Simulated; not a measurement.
# C (Diamond): a point defect seen from the nuclei (Fe on a C site), part 2 of 4

Wanted: the field gradients around Fe on a C site in C (Diamond), cell charge -2, before and after the neighbours move. The cell is a supercell built from a structure deposited in the COD. Planned: a single point, then a relaxation, then a check of n_extra_bands, then PBE+U.

DFT, PBE, plane-wave PAW, default files, scalar-relativistic, as far as a step names no other.

### 3 Ions relaxed

input.yaml

```yaml
crystal:
  lattice:
    - [0.0, 5.35011, 5.35011]
    - [5.35011, 0.0, 5.35011]
    - [5.35011, 5.35011, 0.0]
  atoms:
    - { symbol: Fe, position: [0.0, 0.0, 0.0], spin: 4.0 }
    - { symbol: C, position: [0.0, 0.0, 0.3333333333] }
    - { symbol: C, position: [0.0, 0.0, 0.6666666667] }
    - { symbol: C, position: [0.0, 0.3333333333, 0.0] }
    - { symbol: C, position: [0.0, 0.3333333333, 0.3333333333] }
    - { symbol: C, position: [0.0, 0.3333333333, 0.6666666667] }
    - { symbol: C, position: [0.0, 0.6666666667, 0.0] }
    - { symbol: C, position: [0.0, 0.6666666667, 0.3333333333] }
    - { symbol: C, position: [0.0, 0.6666666667, 0.6666666667] }
    - { symbol: C, position: [0.3333333333, 0.0, 0.0] }
    - { symbol: C, position: [0.3333333333, 0.0, 0.3333333333] }
    - { symbol: C, position: [0.3333333333, 0.0, 0.6666666667] }
    - { symbol: C, position: [0.3333333333, 0.3333333333, 0.0] }
    - { symbol: C, position: [0.3333333333, 0.3333333333, 0.3333333333] }
    - { symbol: C, position: [0.3333333333, 0.3333333333, 0.6666666667] }
    - { symbol: C, position: [0.3333333333, 0.6666666667, 0.0] }
    - { symbol: C, position: [0.3333333333, 0.6666666667, 0.3333333333] }
    - { symbol: C, position: [0.3333333333, 0.6666666667, 0.6666666667] }
    - { symbol: C, position: [0.6666666667, 0.0, 0.0] }
    - { symbol: C, position: [0.6666666667, 0.0, 0.3333333333] }
    - { symbol: C, position: [0.6666666667, 0.0, 0.6666666667] }
    - { symbol: C, position: [0.6666666667, 0.3333333333, 0.0] }
    - { symbol: C, position: [0.6666666667, 0.3333333333, 0.3333333333] }
    - { symbol: C, position: [0.6666666667, 0.3333333333, 0.6666666667] }
    - { symbol: C, position: [0.6666666667, 0.6666666667, 0.0] }
    - { symbol: C, position: [0.6666666667, 0.6666666667, 0.3333333333] }
    - { symbol: C, position: [0.6666666667, 0.6666666667, 0.6666666667] }
    - { symbol: C, position: [0.0833333333, 0.0833333333, 0.0833333333] }
    - { symbol: C, position: [0.0833333333, 0.0833333333, 0.4166666667] }
    - { symbol: C, position: [0.0833333333, 0.0833333333, 0.75] }
    - { symbol: C, position: [0.0833333333, 0.4166666667, 0.0833333333] }
    - { symbol: C, position: [0.0833333333, 0.4166666667, 0.4166666667] }
    - { symbol: C, position: [0.0833333333, 0.4166666667, 0.75] }
    - { symbol: C, position: [0.0833333333, 0.75, 0.0833333333] }
    - { symbol: C, position: [0.0833333333, 0.75, 0.4166666667] }
    - { symbol: C, position: [0.0833333333, 0.75, 0.75] }
    - { symbol: C, position: [0.4166666667, 0.0833333333, 0.0833333333] }
    - { symbol: C, position: [0.4166666667, 0.0833333333, 0.4166666667] }
    - { symbol: C, position: [0.4166666667, 0.0833333333, 0.75] }
    - { symbol: C, position: [0.4166666667, 0.4166666667, 0.0833333333] }
    - { symbol: C, position: [0.4166666667, 0.4166666667, 0.4166666667] }
    - { symbol: C, position: [0.4166666667, 0.4166666667, 0.75] }
    - { symbol: C, position: [0.4166666667, 0.75, 0.0833333333] }
    - { symbol: C, position: [0.4166666667, 0.75, 0.4166666667] }
    - { symbol: C, position: [0.4166666667, 0.75, 0.75] }
    - { symbol: C, position: [0.75, 0.0833333333, 0.0833333333] }
    - { symbol: C, position: [0.75, 0.0833333333, 0.4166666667] }
    - { symbol: C, position: [0.75, 0.0833333333, 0.75] }
    - { symbol: C, position: [0.75, 0.4166666667, 0.0833333333] }
    - { symbol: C, position: [0.75, 0.4166666667, 0.4166666667] }
    - { symbol: C, position: [0.75, 0.4166666667, 0.75] }
    - { symbol: C, position: [0.75, 0.75, 0.0833333333] }
    - { symbol: C, position: [0.75, 0.75, 0.4166666667] }
    - { symbol: C, position: [0.75, 0.75, 0.75] }
magnetization:
  spin_polarized: true
total_charge: -2
kpoints:
  mp_grid: { grid: [3, 3, 3] }
scf:
  occupations: { method: fermi_dirac, width: 0.01 }
hamiltonian:
  xc: pbe
  pseudopotentials: { kind: paw }
output:
  forces: true
  stress: true
  populations: true
  efg: { quadrupole_moments_barn: { Fe: 0.16 }, contact_densities: true }
relax:
  f_tol: 0.03
  max_steps: 40
```

Launch:

```console
> dft run input.yaml --threads 1 --pin off --max-ram 3072MiB --backend cpu --events-out ev --progress --plain --runs-dir out
```

Log:

```text
[... 1 line left out ...]
Warning: RAYON_NUM_THREADS=1 ignored (pool sized by the plan → 1); use --threads N
Engine: dft, x86_64-unknown-linux-gnu
Pseudopotentials: kind: paw
Pseudopotential: Fe, paw, valence charge 16, recommended cutoff 420 eV (normal), Fe.paw
Pseudopotential: C, paw, valence charge 4, recommended cutoff 420 eV (normal), C.paw
Functional definition: PBE
  parameter kappa = 0.804
  parameter beta = 0.06672455060314922
  exchange = pbe_x(kappa = kappa, mu = beta*pi^2/3)
  correlation = pbe_c(beta = beta)
Crystal: 54 atoms, lattice volume = 306.280 Å³
Basis set: ecut = 420 eV, 5961 PW (Γ), exchange–correlation on 108×108×108 points (8 copies of the dense FFT grid, shifted against one another)
Bands: 171, of which v1, the nominal top of the filled ones, is band 115 counted from 1 (114 counted from 0)
Symmetry: 24 space group operations
Space group: F-43m (ITA 216), of the structure as read, at distance tolerance 6.7e-5 Å
Magnetic group: BNS 216.74 (UNI 1576), of the structure as read, at distance tolerance 6.7e-5 Å
k-points: 4 of 27 (time reversal used)
Non-local potential: Fe, projectors of the file, l = 0: 3, l = 1: 2, l = 2: 3, l = 3: 1
Non-local potential: C, projectors of the file, l = 0: 2, l = 1: 2, l = 2: 1
PAW form: soft (Blöchl's): semilocal exchange-correlation on the pseudo side does not see the compensation charge
PAW one-centre angular grid: Fe, 590 points (default); XC on 64 Gauss nodes
PAW one-centre angular grid: C, 110 points (default); XC on 64 Gauss nodes
Initial density: superposition of atomic densities (chi_scale 0.1, normalization cell, long waves kept (reshape's long-wave potential 0.22 eV rms))
Starting moments: Σ|m| = 4 μB on 1 of 54 sites
Initial wavefunctions: pseudopotential atomic-orbital guess
Functional: x = pbe(κ = 0.804, μ = 0.2195149727645171), c = pbe(β = 0.06672455060314922)
SCF iter   1: F=—  HF=-17733.254619 eV  |F-HF|=—  |Δ(HF+E_count)|=         —  Δρ=7.87e-2 (↑7.54e-2 ↓7.87e-2)  dr2=6.50e1  dr2_m=1.08e0  M=3.722 μB ∫|m|=3.732 μB  β_m=0.30  ethr=3.10e-3  ⟨swp⟩=5.2  Hψ=5464  notcnv=0  defer=160
Mixer restart at iter 1: flushing history
preconditioner: auto → Resta (q_TF=auto, 2.601 Å⁻¹)  ε∞=4.5  [insulator: Δε(μ)=0.180 eV  Ē_g=16.896 eV  σ=0.010 eV  W_gap=0.56  n_scr=88 (ndim 8)  ℏωp=31.6 eV  f_vac=0.000  D(μ)=13.63/eV (n_scr^D=112)  ε∞_Penn≈4.5]
spin=Collinear: Resta preconditioning applied to the charge; magnetization (m = ρ↑ − ρ↓) channel mixes plain (no charge-response kernel on spin).
SCF iter   2: F=—  HF=-17727.025733 eV  |F-HF|=—  |Δ(HF+E_count)|=    6.23e0  Δρ=6.19e-2 (↑5.52e-2 ↓6.19e-2)  dr2=3.23e1  dr2_m=1.84e0  M=3.009 μB ∫|m|=3.069 μB  β_m=0.65  ethr=3.10e-3  ⟨swp⟩=2.9  Hψ=2271  notcnv=0  defer=389
SCF iter   3: F=—  HF=-17727.662273 eV  |F-HF|=—  |Δ(HF+E_count)|=   6.37e-1  Δρ=2.80e-2 (↑2.80e-2 ↓1.48e-2)  dr2=6.92e-1  dr2_m=1.09e0  M=1.791 μB ∫|m|=1.901 μB  β_m=0.80  ethr=3.10e-3  ⟨swp⟩=3.6  Hψ=2565  notcnv=0  defer=392
SCF iter   4: F=—  HF=-17728.879412 eV  |F-HF|=—  |Δ(HF+E_count)|=    1.22e0  Δρ=3.33e-2 (↑1.31e-2 ↓3.33e-2)  dr2=5.31e0  dr2_m=3.28e-1  M=0.818 μB ∫|m|=0.932 μB  β_m=0.80  ethr=3.01e-4  ⟨swp⟩=3.8  Hψ=2757  notcnv=0  defer=381
SCF iter   5: F=—  HF=-17728.303705 eV  |F-HF|=—  |Δ(HF+E_count)|=   5.76e-1  Δρ=1.49e-2 (↑1.49e-2 ↓3.68e-3)  dr2=8.20e-1  dr2_m=1.24e-1  M=0.672 μB ∫|m|=0.747 μB  β_m=0.82  ethr=3.01e-4  ⟨swp⟩=3.8  Hψ=2760  notcnv=0  defer=387
SCF iter   6: F=—  HF=-17728.375017 eV  |F-HF|=—  |Δ(HF+E_count)|=   7.13e-2  Δρ=7.40e-3 (↑7.40e-3 ↓1.88e-3)  dr2=1.32e-1  dr2_m=4.45e-2  M=0.072 μB ∫|m|=0.220 μB  β_m=0.91  ethr=3.01e-4  ⟨swp⟩=2.5  Hψ=2162  notcnv=0  defer=387
SCF iter   7: F=—  HF=-17728.389595 eV  |F-HF|=—  |Δ(HF+E_count)|=         —  Δρ=2.85e-3 (↑2.85e-3 ↓1.24e-3)  dr2=1.48e-2  dr2_m=8.50e-3  M=-0.066 μB ∫|m|=0.075 μB  β_m=0.91  ethr=5.73e-5  ⟨swp⟩=3.0  Hψ=2438  notcnv=0  defer=392
Mixer restart at iter 7: flushing history
[... 112 lines left out ...]
  atom  35  C  V_zz =    +0.170118   η = 0.0887   by run symmetry: allowed
            electrostatic potential = -419.512112 V   contact ρ = 866.524851 e/Å³   contact ρ_s (e/Å³): all electrons +0.000219, valence +0.000438
  atom  36  C  V_zz =    +0.170118   η = 0.0887   by run symmetry: allowed
            electrostatic potential = -419.512112 V   contact ρ = 866.524851 e/Å³   contact ρ_s (e/Å³): all electrons +0.000219, valence +0.000438
  atom  37  C  V_zz =    +0.669281   η = 0.5963   by run symmetry: allowed
            electrostatic potential = -419.937973 V   contact ρ = 866.759545 e/Å³   contact ρ_s (e/Å³): all electrons +0.010903, valence +0.010974
  atom  38  C  V_zz =    +0.669281   η = 0.5963   by run symmetry: allowed
            electrostatic potential = -419.937973 V   contact ρ = 866.759545 e/Å³   contact ρ_s (e/Å³): all electrons +0.010903, valence +0.010974
  atom  39  C  V_zz =    +0.170118   η = 0.0887   by run symmetry: allowed
            electrostatic potential = -419.512112 V   contact ρ = 866.524851 e/Å³   contact ρ_s (e/Å³): all electrons +0.000219, valence +0.000438
  atom  40  C  V_zz =    +0.669281   η = 0.5963   by run symmetry: allowed
            electrostatic potential = -419.937973 V   contact ρ = 866.759545 e/Å³   contact ρ_s (e/Å³): all electrons +0.010903, valence +0.010974
  atom  41  C  V_zz =    -0.120004   η = 0.0000   by run symmetry: allowed
            electrostatic potential = -419.319681 V   contact ρ = 866.433969 e/Å³   contact ρ_s (e/Å³): all electrons +0.000459, valence +0.000635
  atom  42  C  V_zz =    -0.120004   η = 0.0000   by run symmetry: allowed
            electrostatic potential = -419.319681 V   contact ρ = 866.433969 e/Å³   contact ρ_s (e/Å³): all electrons +0.000459, valence +0.000635
  atom  43  C  V_zz =    +0.170118   η = 0.0887   by run symmetry: allowed
            electrostatic potential = -419.512112 V   contact ρ = 866.524851 e/Å³   contact ρ_s (e/Å³): all electrons +0.000219, valence +0.000438
  atom  44  C  V_zz =    -0.120004   η = 0.0000   by run symmetry: allowed
            electrostatic potential = -419.319681 V   contact ρ = 866.433969 e/Å³   contact ρ_s (e/Å³): all electrons +0.000459, valence +0.000635
  atom  45  C  V_zz =    +0.170118   η = 0.0887   by run symmetry: allowed
            electrostatic potential = -419.512112 V   contact ρ = 866.524851 e/Å³   contact ρ_s (e/Å³): all electrons +0.000219, valence +0.000438
  atom  46  C  V_zz =    -4.415008   η = 0.0000   by run symmetry: allowed
            electrostatic potential = -421.760995 V   contact ρ = 866.265274 e/Å³   contact ρ_s (e/Å³): all electrons -0.005661, valence -0.005024
  atom  47  C  V_zz =    +0.170118   η = 0.0887   by run symmetry: allowed
            electrostatic potential = -419.512112 V   contact ρ = 866.524851 e/Å³   contact ρ_s (e/Å³): all electrons +0.000219, valence +0.000438
  atom  48  C  V_zz =    +0.170118   η = 0.0887   by run symmetry: allowed
            electrostatic potential = -419.512112 V   contact ρ = 866.524851 e/Å³   contact ρ_s (e/Å³): all electrons +0.000219, valence +0.000438
  atom  49  C  V_zz =    +0.170118   η = 0.0887   by run symmetry: allowed
            electrostatic potential = -419.512112 V   contact ρ = 866.524851 e/Å³   contact ρ_s (e/Å³): all electrons +0.000219, valence +0.000438
  atom  50  C  V_zz =    -0.120004   η = 0.0000   by run symmetry: allowed
            electrostatic potential = -419.319681 V   contact ρ = 866.433969 e/Å³   contact ρ_s (e/Å³): all electrons +0.000459, valence +0.000635
  atom  51  C  V_zz =    +0.170118   η = 0.0887   by run symmetry: allowed
            electrostatic potential = -419.512112 V   contact ρ = 866.524851 e/Å³   contact ρ_s (e/Å³): all electrons +0.000219, valence +0.000438
  atom  52  C  V_zz =    +0.170118   η = 0.0887   by run symmetry: allowed
            electrostatic potential = -419.512112 V   contact ρ = 866.524851 e/Å³   contact ρ_s (e/Å³): all electrons +0.000219, valence +0.000438
  atom  53  C  V_zz =    +0.170118   η = 0.0887   by run symmetry: allowed
            electrostatic potential = -419.512112 V   contact ρ = 866.524851 e/Å³   contact ρ_s (e/Å³): all electrons +0.000219, valence +0.000438
  atom  54  C  V_zz =    -0.000000   η = 0.0000   by run symmetry: forbidden
            electrostatic potential = -419.418558 V   contact ρ = 866.727306 e/Å³   contact ρ_s (e/Å³): all electrons -0.004595, valence -0.004306
--- Band table (eV; the first three rows and the last of 8) ---
[... 4 lines left out ...]
--- Relaxed structure (5 steps of the walk, 5 accepted, 0 SCFs on fresh bases) ---
  F+E_penalty+E_count = -17732.38442361 eV   max|allowed force component| = 1.230e-2 eV/Å
  atoms:
[... 54 lines left out ...]
--- Löwdin populations: 54 sites ---
  site symbol       q [e]    m [muB]
[... 54 lines left out ...]
  spilling = 0.004511 (of n_electrons = 230.000000)
```

Run time: 3.6 min. Hardware: 1 thread of Intel Xeon Platinum 8559C (Emerald Rapids), shared host; peak memory 1.3 GiB.

The steps of the relaxation:

| step | energy change (eV) | largest force component (eV/Å) |
| --- | --- | --- |
| 1 | 0.0000 | 6.481 |
| 2 | -2.7677 | 3.255 |
| 3 | -3.9548 | 0.444 |
| 4 | -3.9938 | 0.012 |
| 5 | -3.9938 | 0.012 |

Largest displacement: 0.190 Å (atom 28 and its like, C); mean 0.022 Å.

State: no gap over 0.1 eV on the mesh, largest force 0.021 eV/Å, pressure 11.1 GPa.

Against step 2 (V_zz in 10²¹ V/m²):

| site | atoms | V_zz, PBE | V_zz, PBE relaxed | η, PBE | η, PBE relaxed |
| --- | --- | --- | --- | --- | --- |
| Fe | 1 | 0.00 | 0.00 | – | – |
| C28 | 28, 30, 34, … | -3.89 | -4.42 | 0.00 | 0.00 |
| C2 | 2, 3, 4, … | -0.68 | -0.91 | 0.24 | 0.39 |
| C33 | 33, 35, 36, … | 0.26 | 0.17 | 0.30 | 0.09 |
| C15 | 15, 17, 18, … | -0.13 | -0.15 | 0.64 | 0.89 |
| C29 | 29, 31, 32, … | 0.37 | 0.67 | 0.03 | 0.60 |
| C5 | 5, 11, 13, … | 0.22 | 0.18 | 0.00 | 0.00 |
| C9 | 9, 21, 25, … | 0.15 | 0.097 | 0.00 | 0.00 |
| C41 | 41, 42, 44, … | -0.092 | -0.12 | 0.00 | 0.00 |
| C54 | 54 | 0.00 | 0.00 | – | – |

The printed gradients, by site:

| site | atoms | distance from the defect (Å) | V_zz (10²¹ V/m²) | η | C_Q (MHz) |
| --- | --- | --- | --- | --- | --- |
| Fe | 1 | 0.00 | 0.00 | – | – |
| C28 | 28, 30, 34, 46 | 1.73 | -4.42 | 0.00 | – |
| C2 | 2, 3, 4, 6, … | 2.54 | -0.91 | 0.39 | – |
| C33 | 33, 35, 36, 39, … | 2.95 | 0.17 | 0.09 | – |
| C15 | 15, 17, 18, 23, … | 3.56 | -0.15 | 0.89 | – |
| C29 | 29, 31, 32, 37, … | 3.88 | 0.67 | 0.60 | – |
| C5 | 5, 11, 13, 14 | 4.37 | 0.18 | 0.00 | – |
| C9 | 9, 21, 25, 27 | 4.37 | 0.097 | 0.00 | – |
| C41 | 41, 42, 44, 50 | 4.63 | -0.12 | 0.00 | – |
| C54 | 54 | 4.63 | 0.00 | – | – |

Direction of the V_zz axis (Cartesian unit vector):

| site | atom | x | y | z |
| --- | --- | --- | --- | --- |
| C2 | 2 | 0.65 | 0.65 | -0.41 |
| C5 | 5 | -0.58 | 0.58 | 0.58 |
| C9 | 9 | -0.58 | 0.58 | 0.58 |
| C15 | 15 | -0.71 | 0.71 | 0.00 |
| C28 | 28 | 0.58 | 0.58 | 0.58 |
| C29 | 29 | 0.71 | -0.71 | 0.00 |
| C33 | 33 | -0.70 | 0.70 | -0.12 |
| C41 | 41 | 0.58 | 0.58 | 0.58 |

The sizes of the gradients above 0.15 moved by 34 % in the median, 83 % at the site that moves most (small gradients counted from 0.15; C29, 0.37 to 0.67).

(Continued in part 3 of 4.)
